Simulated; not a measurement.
# C₂H₁₀GaN: one molecule under many settings, part 2 of 2

Gaussian basis; the settings change from run to run.

## Step 9: wB97X/def2-TZVP

Options: atoms shaken by 0.03 Å, a grid of angular degree 47.

File in.yaml:

```yaml
crystal:
  periodic: [false, false, false]
  atoms:
    - {symbol: C, position_ang: [-0.967707, 1.038251, -1.275093]}
    - {symbol: Ga, position_ang: [-0.515541, 0.240235, 0.526553]}
    - {symbol: C, position_ang: [1.218176, 0.632976, 1.361807]}
    - {symbol: N, position_ang: [0.044794, -1.757116, -0.269697]}
    - {symbol: H, position_ang: [-1.702771, 0.619262, -1.897611]}
    - {symbol: H, position_ang: [-1.271667, 2.093541, -1.111722]}
    - {symbol: H, position_ang: [-0.022890, 1.144322, -1.920723]}
    - {symbol: H, position_ang: [-1.704849, -0.346107, 1.293018]}
    - {symbol: H, position_ang: [1.045461, 1.728399, 1.813871]}
    - {symbol: H, position_ang: [1.438762, -0.017348, 2.166090]}
    - {symbol: H, position_ang: [2.028749, 0.803224, 0.712426]}
    - {symbol: H, position_ang: [0.302456, -2.341804, 0.464032]}
    - {symbol: H, position_ang: [-0.711330, -2.145561, -0.815120]}
    - {symbol: H, position_ang: [0.869593, -1.674163, -0.944753]}
basis:
  gaussian: {orbitals: def2-TZVP, final_grid: {core_spheres: 20, valence_spheres: 16, degree: 47}}
hamiltonian: {xc: {name: wB97X}}
output: {forces: true}
```

Started as:

```console
dft run in.yaml --threads 4 --pin off --events-out ev --progress --plain --max-ram 10444MiB
```

Output:

```text
Functional definition: wB97X
  name "wB97X"
  cite "Chai & Head-Gordon, J. Chem. Phys. 128, 084106 (2008) doi:10.1063/1.2834918"
  cite "Becke, J. Chem. Phys. 107, 8554 (1997) doi:10.1063/1.475007"
  parameter omega = 0.3/bohr
  parameter cx = 0.157706
  parameter cx1 = 0.726479
  parameter cx2 = 1.04760
  parameter cx3 = -5.70635
  parameter cx4 = 13.2794
  parameter css1 = -4.33879
  parameter css2 = 18.2308
  parameter css3 = -31.7430
  parameter css4 = 17.2901
  parameter cos1 = 2.37031
  parameter cos2 = -11.3995
  parameter cos3 = 6.58405
  parameter cos4 = -3.78132
  # The coefficients of nought are those of the uniform gas.
  exchange = spin_sum(e_x_unif_sr(omega)*poly(b97_u_x, 1 - cx, cx1, cx2, cx3, cx4)) + cx*exact_x_sr(omega)
      + exact_x_lr(omega)
  correlation = spin_sum(e_c_pw_same_spin*poly(b97_u_same, 1, css1, css2, css3, css4))
      + integral(e_c_pw_opposite_spin*poly(b97_u_opposite, 1, cos1, cos2, cos3, cos4))
1358 factors; their error is unknown
397 factors; integrals over basis functions are off by at most 8.6e-6 eV
mean field evaluation 1: about -56098.5480 eV, gradient 6.6e1 eV
mean field evaluation 2: about -56101.3314 eV, gradient 5.7e1 eV
mean field evaluation 4: about -56107.1125 eV, gradient 2.3e0 eV
mean field evaluation 8: about -56107.1184 eV, gradient 3.7e-2 eV
mean field evaluation 16: about -56107.2138 eV, gradient 3.2e-5 eV
mean field -56107.21384683 eV, -2061.9020780355 hartree, gradient 3.2e-5 eV, S^2 0.000000; 0 other end points of the search recorded, 0 dependent functions left out
the calculation of the forces begins
reference -56107.21380840 eV, -2061.9020766233 hartree; 30, 30 occupied and 171, 171 virtual orbitals, 1358 factors
Total energy: -56107.21380840 eV, -2061.9020766233 hartree
Atom 0 at    -0.967707     1.038251    -1.275093 Å, force     2.539025     1.781902     0.364175 eV/Å
Atom 1 at    -0.515541     0.240235     0.526553 Å, force     0.228745    -0.457064    -1.517581 eV/Å
Atom 2 at     1.218176     0.632976     1.361807 Å, force    -1.973146     3.546870     0.980099 eV/Å
Atom 3 at     0.044794    -1.757116    -0.269697 Å, force     1.314266     1.559877    -3.028405 eV/Å
Atom 4 at    -1.702771     0.619262    -1.897611 Å, force    -1.160410    -0.896790    -0.619055 eV/Å
Atom 5 at    -1.271667     2.093541    -1.111722 Å, force     0.038297    -0.410155    -0.075979 eV/Å
Atom 6 at    -0.022890     1.144322    -1.920723 Å, force    -1.139437    -0.241669     0.867670 eV/Å
Atom 7 at    -1.704849    -0.346107     1.293018 Å, force    -0.582165    -0.066059     0.668848 eV/Å
Atom 8 at     1.045461     1.728399     1.813871 Å, force     0.412537    -2.289728    -0.573702 eV/Å
Atom 9 at     1.438762    -0.017348     2.166090 Å, force     0.463956    -0.640893     0.880018 eV/Å
Atom 10 at     2.028749     0.803224     0.712426 Å, force     1.131979    -0.209156    -0.945210 eV/Å
Atom 11 at     0.302456    -2.341804     0.464032 Å, force     0.409923    -1.363480     1.370662 eV/Å
Atom 12 at    -0.711330    -2.145561    -0.815120 Å, force    -0.159446    -0.187716     0.190868 eV/Å
Atom 13 at     0.869593    -1.674163    -0.944753 Å, force    -1.524125    -0.125938     1.437591 eV/Å
Dipole moment:     0.295226    -0.730733    -0.273266 e Å
```

It took 6.5 s on 4 threads of Arm Neoverse V1, shared host; peak memory 0.68 GiB.

Largest force 4.175 eV/Å, dipole 4.01 D.

## Step 10: revPBE0/def2-SVP

Options: D3(BJ) dispersion, high accuracy.

File in.yaml:

```yaml
crystal:
  periodic: [false, false, false]
  atoms:
    - {symbol: C, position_ang: [-0.928325, 1.087934, -1.296216]}
    - {symbol: Ga, position_ang: [-0.521436, 0.197389, 0.438725]}
    - {symbol: C, position_ang: [1.163436, 0.699611, 1.375518]}
    - {symbol: N, position_ang: [0.070556, -1.755985, -0.309096]}
    - {symbol: H, position_ang: [-1.718520, 0.575334, -1.852110]}
    - {symbol: H, position_ang: [-1.273337, 2.111435, -1.123499]}
    - {symbol: H, position_ang: [-0.045139, 1.153335, -1.939099]}
    - {symbol: H, position_ang: [-1.745975, -0.300857, 1.325037]}
    - {symbol: H, position_ang: [1.054155, 1.679146, 1.849849]}
    - {symbol: H, position_ang: [1.427442, -0.008871, 2.165809]}
    - {symbol: H, position_ang: [2.009164, 0.772259, 0.684846]}
    - {symbol: H, position_ang: [0.324979, -2.366401, 0.458790]}
    - {symbol: H, position_ang: [-0.694533, -2.187532, -0.814443]}
    - {symbol: H, position_ang: [0.864633, -1.685997, -0.935112]}
basis:
  gaussian: {orbitals: def2-SVP}
hamiltonian: {xc: {name: revPBE0}, dispersion: d3bj}
accuracy: high
```

Same command.

Output:

```text
Functional definition: revPBE0
  name "revPBE0"
  cite "Zhang & Yang, Phys. Rev. Lett. 80, 890 (1998) doi:10.1103/PhysRevLett.80.890"
  cite "Adamo & Barone, J. Chem. Phys. 110, 6158 (1999) doi:10.1063/1.478522"
  cite "Perdew, Burke & Ernzerhof, Phys. Rev. Lett. 77, 3865 (1996) doi:10.1103/PhysRevLett.77.3865"
  parameter a = 0.25
  parameter kappa = 1.245
  parameter beta = 0.06672455060314922
  exchange = (1 - a)*pbe_x(kappa = kappa, mu = beta*pi^2/3) + a*exact_x
  correlation = pbe_c(beta = beta)
2968 factors; integrals over basis functions are off by at most 9.1e-9 eV
mean field evaluation 1: about -56079.4289 eV, gradient 7.2e1 eV
mean field evaluation 2: about -56074.7654 eV, gradient 8.3e1 eV
mean field evaluation 4: about -56090.9963 eV, gradient 2.4e0 eV
mean field evaluation 8: about -56091.2299 eV, gradient 1.7e-1 eV
mean field evaluation 16: about -56091.2299 eV, gradient 1.2e-5 eV
mean field -56091.22994164 eV, -2061.3146803541 hartree, gradient 6.2e-8 eV, S^2 0.000000; 0 other end points of the search recorded, 0 dependent functions left out
reference -56091.22994563 eV, -2061.3146805007 hartree; 30, 30 occupied and 94, 94 virtual orbitals, 2968 factors
Total energy: -56091.75386117 eV, -2061.3339340418 hartree
```

Run time: 4.6 s. Hardware: 4 threads of Arm Neoverse V1, shared host; peak memory 0.63 GiB.

## Step 11: The runs in one table

```csv
level,charge,multiplicity,geometry,functions,energy (eV),time
wB97X-V/STO-3G,0,1,relaxed,43,-55440.075,21 s
r2SCAN50/cc-pVDZ,0,1,relaxed,119,-56100.719,3.2 s
r2SCANh/aug-cc-pVTZ,0,1,relaxed,427,-56105.474,20 s
PBE-QIDH/def2-TZVPP,0,1,relaxed,281,-56086.552,9 s
PBE0-DH/cc-pVDZ,0,1,relaxed,119,-56090.008,5.5 s
PBE/aug-cc-pVDZ,1,2,shaken,195,-56075.057,12 s
r2SCANh/ANO-RCC-VTZP,0,1,"relaxed, point charge",273,-56623.741,1.8 min
wB97X/def2-TZVP,0,1,shaken,201,-56107.214,6.5 s
revPBE0/def2-SVP,0,1,relaxed,124,-56091.754,4.6 s
```

## Step 12: Summary of results

This closing draws on all 2 parts.

```
                                         quantity                          value
                                             runs                              9
                                         quickest        r2SCAN50/cc-pVDZ, 3.2 s
                                          slowest  r2SCANh/ANO-RCC-VTZP, 1.8 min
spread of total energies, same state and geometry                       665.4 eV
                  dipole, same state and geometry                 4.57 to 4.78 D
```

What this shows: r2SCANh/ANO-RCC-VTZP took 35 times as long as r2SCAN50/cc-pVDZ. The jobs differ in tasks and options as well as level. At the PBE0-D4/def2-TZVP geometry and in the same state, runs without warnings or point charges leave forces up to 0.33 eV/Å (PBE0-DH/cc-pVDZ), against 4.2 eV/Å where the atoms were moved.
